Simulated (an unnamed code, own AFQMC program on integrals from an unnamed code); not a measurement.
# BBr3 (singlet): quantum Monte Carlo beside coupled cluster, cc-pVDZ

How near does AFQMC come to the top of the ladder for BBr3 (singlet)?

Program: unnamed code, Gaussian basis, and an in-house AFQMC program on its integrals; all values are calculated. Level of theory: cc-pVDZ, frozen cores. These are calculated values, not measurements.

The runs, in order: CCSD(T) on RHF; PBE (unrestricted); CCSDT(Q) on RHF; CCSD(T) on RHF; r2SCAN (unrestricted); CCSD(T) on RHF; PBE (unrestricted); PBE0 (unrestricted); r2SCAN (unrestricted); PBE0 (unrestricted); B3LYP (unrestricted); B3LYP (unrestricted); wB97M-V (unrestricted); B2PLYP (unrestricted); wB97M-V (unrestricted); B2PLYP (unrestricted); Phaseless AFQMC, CISD trial on RHF; Phaseless AFQMC, single-determinant trial on RHF; UHF.

### 1 What is computed

The geometry is a PBE0/def2-TZVP stationary point (not a proven minimum). No spin-orbit coupling is included. The filled d shell of Br may be among the frozen orbitals whatever the setting's name suggests; the logs give the count.

4 atoms, charge 0, spin multiplicity 1.

Atoms are counted from 1 here; the program's logs count them from 0.

Bond lengths: B1–Br2 1.897 Å, B1–Br3 1.897 Å, B1–Br4 1.897 Å. Angles: Br2–B1–Br3 120.0°, Br2–B1–Br4 120.0°, Br3–B1–Br4 120.0°.

Coordinates:

```xyz
4
BBr3
B     0.00000    0.00000    0.00000
Br    1.89682    0.02077   -0.00550
Br   -0.96642    1.63230   -0.00580
Br   -0.93040   -1.65307    0.01130
```

### 2 CCSD(T) on RHF

File in.yaml:

```yaml
crystal:
  periodic: [false, false, false]
  atoms:
    - {symbol: B, position_ang: [0.000000, 0.000000, 0.000000]}
    - {symbol: Br, position_ang: [1.896822, 0.020770, -0.005500]}
    - {symbol: Br, position_ang: [-0.966423, 1.632296, -0.005800]}
    - {symbol: Br, position_ang: [-0.930399, -1.653066, 0.011300]}
basis:
  gaussian: {orbitals: cc-pVDZ}
magnetization: {spin_polarized: false}
correlation: {method: ccsd_t, electrons: outside_noble_gas, hamiltonian_folder: ham}
```

Command:

```bash
> dft run in.yaml --threads 1 --pin off --events-out ev --progress --plain --max-ram 15360MiB --backend cuda --devices 0, --max-vram 18GiB
```

Output:

```text
Functional definition: HF
  name "HF"
  cite "Fock, Z. Phys. 61, 126 (1930) doi:10.1007/BF01340294"
  parent pbe
  exchange = exact_x
  correlation = 0
1078 factors; integrals over basis functions are off by at most 7.5e-4 eV
mean field evaluation 1: about -210667.6985 eV, gradient 2.0e1 eV
mean field evaluation 2: about -210667.7447 eV, gradient 2.0e1 eV
mean field evaluation 4: about -210669.1417 eV, gradient 2.0e0 eV
mean field evaluation 8: about -210669.1697 eV, gradient 4.0e-4 eV
mean field evaluation 16: about -210669.1687 eV, gradient 4.4e-1 eV
mean field -210669.16965039 eV, -7741.9491879599 hartree, gradient 2.7e-6 eV, S^2 0.000000; 0 other end points of the search recorded, 0 dependent functions left out
43 core orbitals not correlated: weight in the atoms' cores, before any rotation towards them, 1.000 or more for the frozen orbitals, at most 0.000 for the correlated occupied ones
reference -210669.16965039 eV, -7741.9491879599 hartree; 12, 12 occupied and 40, 40 virtual orbitals, 1078 factors
second order -11.61063473 eV of doubles, -0.00000000 eV of singles
cycle   1  -12.07243298 eV  change   -4.6e-1 eV  update   9.0e-2
cycle   2  -12.33729972 eV  change   -2.6e-1 eV  update   2.5e-2
cycle   3  -12.39812364 eV  change   -6.1e-2 eV  update   1.4e-2
cycle   4  -12.39314439 eV  change    5.0e-3 eV  update   4.0e-3
cycle   5  -12.39213353 eV  change    1.0e-3 eV  update   1.3e-3
cycle   6  -12.39184147 eV  change    2.9e-4 eV  update   2.4e-4
cycle   7  -12.39183344 eV  change    8.0e-6 eV  update   6.3e-5
cycle   8  -12.39185927 eV  change   -2.6e-5 eV  update   1.5e-5
perturbative correction -0.36295265 eV, -0.0133382639 hartree
Total energy: -210681.92446231 eV, -7742.4179186523 hartree
```

It took 2.2 s on 1 × NVIDIA H100 80GB HBM3 with 1 thread of AMD EPYC 7R13 (Zen 3), shared host; peak host memory 0.79 GiB.

From the report: correlation -12.7548 eV; T1 0.014; largest double amplitude 0.04.

This run also writes the integrals to the folder ham.

### 3 PBE (unrestricted)

Edit in.yaml of step 2 so:

```diff
@@ -9,3 +9,4 @@
   gaussian: {orbitals: cc-pVDZ}
-magnetization: {spin_polarized: false}
-correlation: {method: ccsd_t, electrons: outside_noble_gas, hamiltonian_folder: ham}
+magnetization: {spin_polarized: true, initial_magnetization: 0}
+hamiltonian: {xc: {name: PBE}}
+output: {orbitals: {seedname: orbitals}}
```

Command:

```bash
> dft run in.yaml --threads 1 --pin off --events-out ev --progress --plain --max-ram 5120MiB --backend cpu
```

Output:

```text
Functional definition: PBE
  name "PBE"
  cite "Perdew, Burke & Ernzerhof, Phys. Rev. Lett. 77, 3865 (1996) doi:10.1103/PhysRevLett.77.3865"
  parent pbe
  parameter kappa = 0.804
  parameter beta = 0.06672455060314922
  exchange = pbe_x(kappa = kappa, mu = beta*pi^2/3)
  correlation = pbe_c(beta = beta)
1234 factors; their error is unknown
mean field evaluation 1: about -210782.6590 eV, gradient 1.1e1 eV
mean field evaluation 2: about -210780.6547 eV, gradient 2.1e1 eV
mean field evaluation 4: about -210783.3813 eV, gradient 4.7e-1 eV
mean field evaluation 8: about -210783.3351 eV, gradient 2.6e-3 eV
mean field -210783.33505768 eV, -7746.1446892936 hartree, gradient 1.9e-5 eV, S^2 0.000000; 0 other end points of the search recorded, 0 dependent functions left out
reference -210783.33508498 eV, -7746.1446902971 hartree; 55, 55 occupied and 40, 40 virtual orbitals, 1234 factors
Total energy: -210783.33508498 eV, -7746.1446902971 hartree
```

Run time: 3.4 s. Hardware: 1 thread of AMD EPYC 7R13 (Zen 3), shared host; peak memory 0.73 GiB.

From the report: ⟨S²⟩ of the determinant 0.000 (pure singlet: 0.00).

### 4 CCSDT(Q) on RHF

Edit in.yaml of step 3 so:

```diff
@@ -9,4 +9,3 @@
   gaussian: {orbitals: cc-pVDZ}
-magnetization: {spin_polarized: true, initial_magnetization: 0}
-hamiltonian: {xc: {name: PBE}}
-output: {orbitals: {seedname: orbitals}}
+magnetization: {spin_polarized: false}
+correlation: {method: ccsdt_q, electrons: outside_noble_gas}
```

Command:

```bash
> dft run in.yaml --threads 1 --pin off --events-out ev --progress --plain --max-ram 15360MiB --backend cuda --devices 0, --max-vram 18GiB
```

Output (excerpt; [...] marks lines left out):

```text
Functional definition: HF
  name "HF"
  cite "Fock, Z. Phys. 61, 126 (1930) doi:10.1007/BF01340294"
  parent pbe
[...]
1858 factors; integrals over basis functions are off by at most 1.9e-7 eV
[...]
mean field -210669.16985863 eV, -7741.9491956124 hartree, gradient 2.0e-6 eV, S^2 0.000000; 0 other end points of the search recorded, 0 dependent functions left out
43 core orbitals not correlated: weight in the atoms' cores, before any rotation towards them, 1.000 or more for the frozen orbitals, at most 0.000 for the correlated occupied ones
reference -210669.16985863 eV, -7741.9491956124 hartree; 12, 12 occupied and 40, 40 virtual orbitals, 1858 factors
second order -11.61063999 eV of doubles, -0.00000000 eV of singles
cycle   1  -12.07242511 eV  change   -4.6e-1 eV  update   1.1e-1
[...]
cycle  13  -12.77420025 eV  change   -5.7e-7 eV  update   6.3e-7
perturbative correction -0.02591300 eV, -0.0009522853 hartree
Total energy: -210681.96997188 eV, -7742.4195910982 hartree
```

Run time: 5.5 s. Hardware: 1 × NVIDIA H100 80GB HBM3 with 1 thread of AMD EPYC 7R13 (Zen 3), shared host; peak host memory 0.81 GiB.

From the report: correlation -12.8001 eV; T1 0.014; largest double amplitude 0.05.

### 5 CCSD(T) on RHF

Edit in.yaml of step 4 so:

```diff
@@ -8,4 +8,4 @@
 basis:
-  gaussian: {orbitals: cc-pVDZ}
+  gaussian: {orbitals: def2-TZVPP}
 magnetization: {spin_polarized: false}
-correlation: {method: ccsdt_q, electrons: outside_noble_gas}
+correlation: {method: ccsd_t, electrons: outside_noble_gas}
```

Same command.

Output (excerpt; [...] marks lines left out):

```text
Functional definition: HF
  name "HF"
  cite "Fock, Z. Phys. 61, 126 (1930) doi:10.1007/BF01340294"
  parent pbe
[...]
1189 factors; integrals over basis functions are off by at most 5.5e-4 eV
[...]
mean field -210671.73402247 eV, -7742.0434268956 hartree, gradient 1.8e-6 eV, S^2 0.000000; 0 other end points of the search recorded, 0 dependent functions left out
43 core orbitals not correlated: weight in the atoms' cores, before any rotation towards them, 1.000 or more for the frozen orbitals, at most 0.000 for the correlated occupied ones
reference -210671.73402247 eV, -7742.0434268956 hartree; 12, 12 occupied and 120, 120 virtual orbitals, 1189 factors
second order -15.77636387 eV of doubles, -0.00000000 eV of singles
cycle   1  -16.35274820 eV  change   -5.8e-1 eV  update   9.8e-2
[...]
cycle   9  -16.79224049 eV  change   -1.9e-6 eV  update   7.1e-6
perturbative correction -0.78897552 eV, -0.0289943155 hartree
Total energy: -210689.31523847 eV, -7742.6895246668 hartree
```

Wall time 2.8 s (1 × NVIDIA H100 80GB HBM3 with 1 thread of AMD EPYC 7R13 (Zen 3), shared host); peak host memory 0.81 GiB.

From the report: correlation -17.5812 eV; T1 0.013; largest double amplitude 0.04.

### 6 r2SCAN (unrestricted)

Edit in.yaml of step 5 so:

```diff
@@ -8,4 +8,4 @@
 basis:
-  gaussian: {orbitals: def2-TZVPP}
-magnetization: {spin_polarized: false}
-correlation: {method: ccsd_t, electrons: outside_noble_gas}
+  gaussian: {orbitals: cc-pVDZ}
+magnetization: {spin_polarized: true, initial_magnetization: 0}
+hamiltonian: {xc: {name: r2SCAN}}
```

Command:

```bash
> dft run in.yaml --threads 1 --pin off --events-out ev --progress --plain --max-ram 5120MiB --backend cpu
```

Output:

```text
Functional definition: r2SCAN
  name "r2SCAN"
  cite "Furness, Kaplan, Ning, Perdew & Sun, J. Phys. Chem. Lett. 11, 8208 (2020) doi:10.1021/acs.jpclett.0c02405"
  cite "Furness, Kaplan, Ning, Perdew & Sun, J. Phys. Chem. Lett. 11, 9248 (2020) doi:10.1021/acs.jpclett.0c03077"
  parent r2scan
  parameter k0 = 0.174
  parameter k1 = 0.065
  parameter a1 = 4.9479
  exchange = r2scan_x(k0 = k0, k1 = k1, a1 = a1)
  correlation = r2scan_c
1234 factors; their error is unknown
mean field evaluation 1: about -210814.0411 eV, gradient 7.5e0 eV
mean field evaluation 2: about -210813.4671 eV, gradient 1.2e1 eV
mean field evaluation 4: about -210814.3883 eV, gradient 3.0e-1 eV
mean field evaluation 8: about -210814.3395 eV, gradient 3.7e-2 eV
mean field -210814.33948657 eV, -7747.2840810400 hartree, gradient 5.8e-5 eV, S^2 0.000000; 0 other end points of the search recorded, 0 dependent functions left out
reference -210814.33949438 eV, -7747.2840813269 hartree; 55, 55 occupied and 40, 40 virtual orbitals, 1234 factors
Total energy: -210814.33949438 eV, -7747.2840813269 hartree
```

It took 10 s on 1 thread of AMD EPYC 7R13 (Zen 3), shared host; peak memory 0.73 GiB.

From the report: ⟨S²⟩ of the determinant 0.000 (pure singlet: 0.00).

### 7 CCSD(T) on RHF

Edit in.yaml of step 6 so:

```diff
@@ -8,4 +8,4 @@
 basis:
-  gaussian: {orbitals: cc-pVDZ}
-magnetization: {spin_polarized: true, initial_magnetization: 0}
-hamiltonian: {xc: {name: r2SCAN}}
+  gaussian: {orbitals: "def2-QZVPP.json"}
+magnetization: {spin_polarized: false}
+correlation: {method: ccsd_t, electrons: outside_noble_gas}
```

Command:

```bash
> dft run in.yaml --threads 1 --pin off --events-out ev --progress --plain --max-ram 15360MiB --backend cuda --devices 0, --max-vram 18GiB
```

Output (excerpt; [...] marks lines left out):

```text
Functional definition: HF
  name "HF"
  cite "Fock, Z. Phys. 61, 126 (1930) doi:10.1007/BF01340294"
  parent pbe
[...]
2148 factors; integrals over basis functions are off by at most 1.1e-3 eV
[...]
mean field -210675.77251283 eV, -7742.1918386790 hartree, gradient 5.6e-6 eV, S^2 0.000000; 0 other end points of the search recorded, 0 dependent functions left out
43 core orbitals not correlated: weight in the atoms' cores, before any rotation towards them, 1.000 or more for the frozen orbitals, at most 0.000 for the correlated occupied ones
reference -210675.77251283 eV, -7742.1918386790 hartree; 12, 12 occupied and 269, 269 virtual orbitals, 2148 factors
second order -17.37981896 eV of doubles, -0.00000000 eV of singles
cycle   1  -17.83209418 eV  change   -4.5e-1 eV  update   9.9e-2
[...]
cycle   9  -18.28686531 eV  change   -7.8e-6 eV  update   8.0e-6
perturbative correction -0.91511263 eV, -0.0336297689 hartree
Total energy: -210694.97449077 eV, -7742.8974983528 hartree
```

It took 5.5 s on 1 × NVIDIA H100 80GB HBM3 with 1 thread of AMD EPYC 7R13 (Zen 3), shared host; peak host memory 0.91 GiB.

From the report: correlation -19.2020 eV; T1 0.013; largest double amplitude 0.04.

### 8 PBE (unrestricted)

Edit in.yaml of step 7 so:

```diff
@@ -8,4 +8,5 @@
 basis:
-  gaussian: {orbitals: "def2-QZVPP.json"}
-magnetization: {spin_polarized: false}
-correlation: {method: ccsd_t, electrons: outside_noble_gas}
+  gaussian: {orbitals: def2-TZVP}
+magnetization: {spin_polarized: true, initial_magnetization: 0}
+hamiltonian: {xc: {name: PBE}}
+output: {orbitals: {seedname: orbitals}}
```

Same command.

Output:

```text
Functional definition: PBE
  name "PBE"
  cite "Perdew, Burke & Ernzerhof, Phys. Rev. Lett. 77, 3865 (1996) doi:10.1103/PhysRevLett.77.3865"
  parent pbe
  parameter kappa = 0.804
  parameter beta = 0.06672455060314922
  exchange = pbe_x(kappa = kappa, mu = beta*pi^2/3)
  correlation = pbe_c(beta = beta)
1297 factors; their error is unknown
mean field evaluation 1: about -210784.0590 eV, gradient 2.0e1 eV
mean field evaluation 2: about -210778.4841 eV, gradient 3.6e1 eV
mean field evaluation 4: about -210785.7778 eV, gradient 5.9e-1 eV
mean field evaluation 8: about -210785.7128 eV, gradient 2.6e-2 eV
mean field -210785.71278216 eV, -7746.2320690568 hartree, gradient 1.6e-5 eV, S^2 0.000000; 0 other end points of the search recorded, 0 dependent functions left out
reference -210785.71281552 eV, -7746.2320702827 hartree; 55, 55 occupied and 120, 120 virtual orbitals, 1297 factors
Total energy: -210785.71281552 eV, -7746.2320702827 hartree
```

Wall time 2.8 s (1 × NVIDIA H100 80GB HBM3 with 1 thread of AMD EPYC 7R13 (Zen 3), shared host); peak host memory 0.81 GiB.

From the report: ⟨S²⟩ of the determinant 0.000 (pure singlet: 0.00).

### 9 PBE0 (unrestricted)

Edit in.yaml of step 8 so:

```diff
@@ -8,5 +8,5 @@
 basis:
-  gaussian: {orbitals: def2-TZVP}
+  gaussian: {orbitals: cc-pVDZ}
 magnetization: {spin_polarized: true, initial_magnetization: 0}
-hamiltonian: {xc: {name: PBE}}
+hamiltonian: {xc: {name: PBE0}}
 output: {orbitals: {seedname: orbitals}}
```

Command:

```bash
> dft run in.yaml --threads 1 --pin off --events-out ev --progress --plain --max-ram 5120MiB --backend cpu
```

Output:

```text
Functional definition: PBE0
  name "PBE0"
  cite "Adamo & Barone, J. Chem. Phys. 110, 6158 (1999) doi:10.1063/1.478522"
  cite "Perdew, Burke & Ernzerhof, Phys. Rev. Lett. 77, 3865 (1996) doi:10.1103/PhysRevLett.77.3865"
  parent pbe
  parameter a = 0.25
  parameter kappa = 0.804
  parameter beta = 0.06672455060314922
  exchange = (1 - a)*pbe_x(kappa = kappa, mu = beta*pi^2/3) + a*exact_x
  correlation = pbe_c(beta = beta)
1078 factors; integrals over basis functions are off by at most 7.5e-4 eV
mean field evaluation 1: about -210790.6250 eV, gradient 4.0e0 eV
mean field evaluation 2: about -210790.7111 eV, gradient 2.5e0 eV
mean field evaluation 4: about -210790.7411 eV, gradient 5.4e-1 eV
mean field evaluation 8: about -210790.7604 eV, gradient 3.3e-3 eV
mean field -210790.76039570 eV, -7746.4175654327 hartree, gradient 4.4e-6 eV, S^2 0.000000; 0 other end points of the search recorded, 0 dependent functions left out
reference -210790.76041608 eV, -7746.4175661817 hartree; 55, 55 occupied and 40, 40 virtual orbitals, 1078 factors
Total energy: -210790.76041608 eV, -7746.4175661817 hartree
```

It took 6.5 s on 1 thread of AMD EPYC 7R13 (Zen 3), shared host; peak memory 0.73 GiB.

From the report: ⟨S²⟩ of the determinant 0.000 (pure singlet: 0.00).

### 10 r2SCAN (unrestricted)

Edit in.yaml of step 9 so:

```diff
@@ -8,5 +8,4 @@
 basis:
-  gaussian: {orbitals: cc-pVDZ}
+  gaussian: {orbitals: def2-TZVP}
 magnetization: {spin_polarized: true, initial_magnetization: 0}
-hamiltonian: {xc: {name: PBE0}}
-output: {orbitals: {seedname: orbitals}}
+hamiltonian: {xc: {name: r2SCAN}}
```

Command:

```bash
> dft run in.yaml --threads 1 --pin off --events-out ev --progress --plain --max-ram 15360MiB --backend cuda --devices 0, --max-vram 18GiB
```

Output:

```text
Functional definition: r2SCAN
  name "r2SCAN"
  cite "Furness, Kaplan, Ning, Perdew & Sun, J. Phys. Chem. Lett. 11, 8208 (2020) doi:10.1021/acs.jpclett.0c02405"
  cite "Furness, Kaplan, Ning, Perdew & Sun, J. Phys. Chem. Lett. 11, 9248 (2020) doi:10.1021/acs.jpclett.0c03077"
  parent r2scan
  parameter k0 = 0.174
  parameter k1 = 0.065
  parameter a1 = 4.9479
  exchange = r2scan_x(k0 = k0, k1 = k1, a1 = a1)
  correlation = r2scan_c
1297 factors; their error is unknown
mean field evaluation 1: about -210815.7865 eV, gradient 1.5e1 eV
mean field evaluation 2: about -210813.3825 eV, gradient 2.5e1 eV
mean field evaluation 4: about -210816.7737 eV, gradient 6.9e-1 eV
mean field evaluation 8: about -210816.7038 eV, gradient 9.8e-2 eV
mean field evaluation 16: about -210816.7038 eV, gradient 1.7e-5 eV
mean field -210816.70384195 eV, -7747.3709694975 hartree, gradient 1.7e-5 eV, S^2 0.000000; 0 other end points of the search recorded, 0 dependent functions left out
reference -210816.70385297 eV, -7747.3709699023 hartree; 55, 55 occupied and 120, 120 virtual orbitals, 1297 factors
Total energy: -210816.70385297 eV, -7747.3709699023 hartree
```

Run time: 3.8 s. Hardware: 1 × NVIDIA H100 80GB HBM3 with 1 thread of AMD EPYC 7R13 (Zen 3), shared host; peak host memory 0.86 GiB.

From the report: ⟨S²⟩ of the determinant 0.000 (pure singlet: 0.00).

### 11 PBE0 (unrestricted)

Edit in.yaml of step 10 so:

```diff
@@ -10,2 +10,3 @@
 magnetization: {spin_polarized: true, initial_magnetization: 0}
-hamiltonian: {xc: {name: r2SCAN}}
+hamiltonian: {xc: {name: PBE0}}
+output: {orbitals: {seedname: orbitals}}
```

Same command.

Output:

```text
Functional definition: PBE0
  name "PBE0"
  cite "Adamo & Barone, J. Chem. Phys. 110, 6158 (1999) doi:10.1063/1.478522"
  cite "Perdew, Burke & Ernzerhof, Phys. Rev. Lett. 77, 3865 (1996) doi:10.1103/PhysRevLett.77.3865"
  parent pbe
  parameter a = 0.25
  parameter kappa = 0.804
  parameter beta = 0.06672455060314922
  exchange = (1 - a)*pbe_x(kappa = kappa, mu = beta*pi^2/3) + a*exact_x
  correlation = pbe_c(beta = beta)
1189 factors; integrals over basis functions are off by at most 5.5e-4 eV
mean field evaluation 1: about -210792.6848 eV, gradient 9.0e0 eV
mean field evaluation 2: about -210792.5438 eV, gradient 9.6e0 eV
mean field evaluation 4: about -210793.0153 eV, gradient 3.5e-1 eV
mean field evaluation 8: about -210793.0979 eV, gradient 2.4e-2 eV
mean field evaluation 16: about -210793.0979 eV, gradient 1.8e-5 eV
mean field -210793.09787625 eV, -7746.5034662588 hartree, gradient 1.8e-5 eV, S^2 0.000000; 0 other end points of the search recorded, 0 dependent functions left out
reference -210793.09790140 eV, -7746.5034671831 hartree; 55, 55 occupied and 120, 120 virtual orbitals, 1189 factors
Total energy: -210793.09790140 eV, -7746.5034671831 hartree
```

Wall time 3.2 s (1 × NVIDIA H100 80GB HBM3 with 1 thread of AMD EPYC 7R13 (Zen 3), shared host); peak host memory 0.82 GiB.

From the report: ⟨S²⟩ of the determinant 0.000 (pure singlet: 0.00).

### 12 B3LYP (unrestricted)

Edit in.yaml of step 11 so:

```diff
@@ -8,5 +8,4 @@
 basis:
-  gaussian: {orbitals: def2-TZVP}
+  gaussian: {orbitals: cc-pVDZ}
 magnetization: {spin_polarized: true, initial_magnetization: 0}
-hamiltonian: {xc: {name: PBE0}}
-output: {orbitals: {seedname: orbitals}}
+hamiltonian: {xc: {name: B3LYP}}
```

Command:

```bash
> dft run in.yaml --threads 1 --pin off --events-out ev --progress --plain --max-ram 5120MiB --backend cpu
```

Output (excerpt; [...] marks lines left out):

```text
Functional definition: B3LYP
  name "B3LYP"
  cite "Stephens, Devlin, Chabalowski & Frisch, J. Phys. Chem. 98, 11623 (1994) doi:10.1021/j100096a001"
  cite "Becke, Phys. Rev. A 38, 3098 (1988) doi:10.1103/PhysRevA.38.3098"
  cite "Lee, Yang & Parr, Phys. Rev. B 37, 785 (1988) doi:10.1103/PhysRevB.37.785"
  cite "Vosko, Wilk & Nusair, Can. J. Phys. 58, 1200 (1980) doi:10.1139/p80-159"
[...]
1078 factors; integrals over basis functions are off by at most 7.5e-4 eV
[...]
mean field -210818.08703901 eV, -7747.4218010520 hartree, gradient 3.3e-5 eV, S^2 0.000000; 0 other end points of the search recorded, 0 dependent functions left out
reference -210818.08725676 eV, -7747.4218090539 hartree; 55, 55 occupied and 40, 40 virtual orbitals, 1078 factors
Total energy: -210818.08725676 eV, -7747.4218090539 hartree
```

Wall time 7 s (1 thread of AMD EPYC 7R13 (Zen 3), shared host); peak memory 0.73 GiB.

From the report: ⟨S²⟩ of the determinant 0.000 (pure singlet: 0.00).

### 13 B3LYP (unrestricted)

Edit in.yaml of step 12 so:

```diff
@@ -8,3 +8,3 @@
 basis:
-  gaussian: {orbitals: cc-pVDZ}
+  gaussian: {orbitals: def2-TZVP}
 magnetization: {spin_polarized: true, initial_magnetization: 0}
```

Command:

```bash
> dft run in.yaml --threads 1 --pin off --events-out ev --progress --plain --max-ram 15360MiB --backend cuda --devices 0, --max-vram 18GiB
```

Output (excerpt; [...] marks lines left out):

```text
Functional definition: B3LYP
  name "B3LYP"
  cite "Stephens, Devlin, Chabalowski & Frisch, J. Phys. Chem. 98, 11623 (1994) doi:10.1021/j100096a001"
  cite "Becke, Phys. Rev. A 38, 3098 (1988) doi:10.1103/PhysRevA.38.3098"
  cite "Lee, Yang & Parr, Phys. Rev. B 37, 785 (1988) doi:10.1103/PhysRevB.37.785"
  cite "Vosko, Wilk & Nusair, Can. J. Phys. 58, 1200 (1980) doi:10.1139/p80-159"
[...]
1189 factors; integrals over basis functions are off by at most 5.5e-4 eV
[...]
mean field -210820.51647631 eV, -7747.5110812258 hartree, gradient 1.4e-5 eV, S^2 0.000000; 0 other end points of the search recorded, 0 dependent functions left out
reference -210820.51671117 eV, -7747.5110898569 hartree; 55, 55 occupied and 120, 120 virtual orbitals, 1189 factors
Total energy: -210820.51671117 eV, -7747.5110898569 hartree
```

It took 3 s on 1 × NVIDIA H100 80GB HBM3 with 1 thread of AMD EPYC 7R13 (Zen 3), shared host; peak host memory 0.82 GiB.

From the report: ⟨S²⟩ of the determinant 0.000 (pure singlet: 0.00).

(Continued in part 2 of 2.)
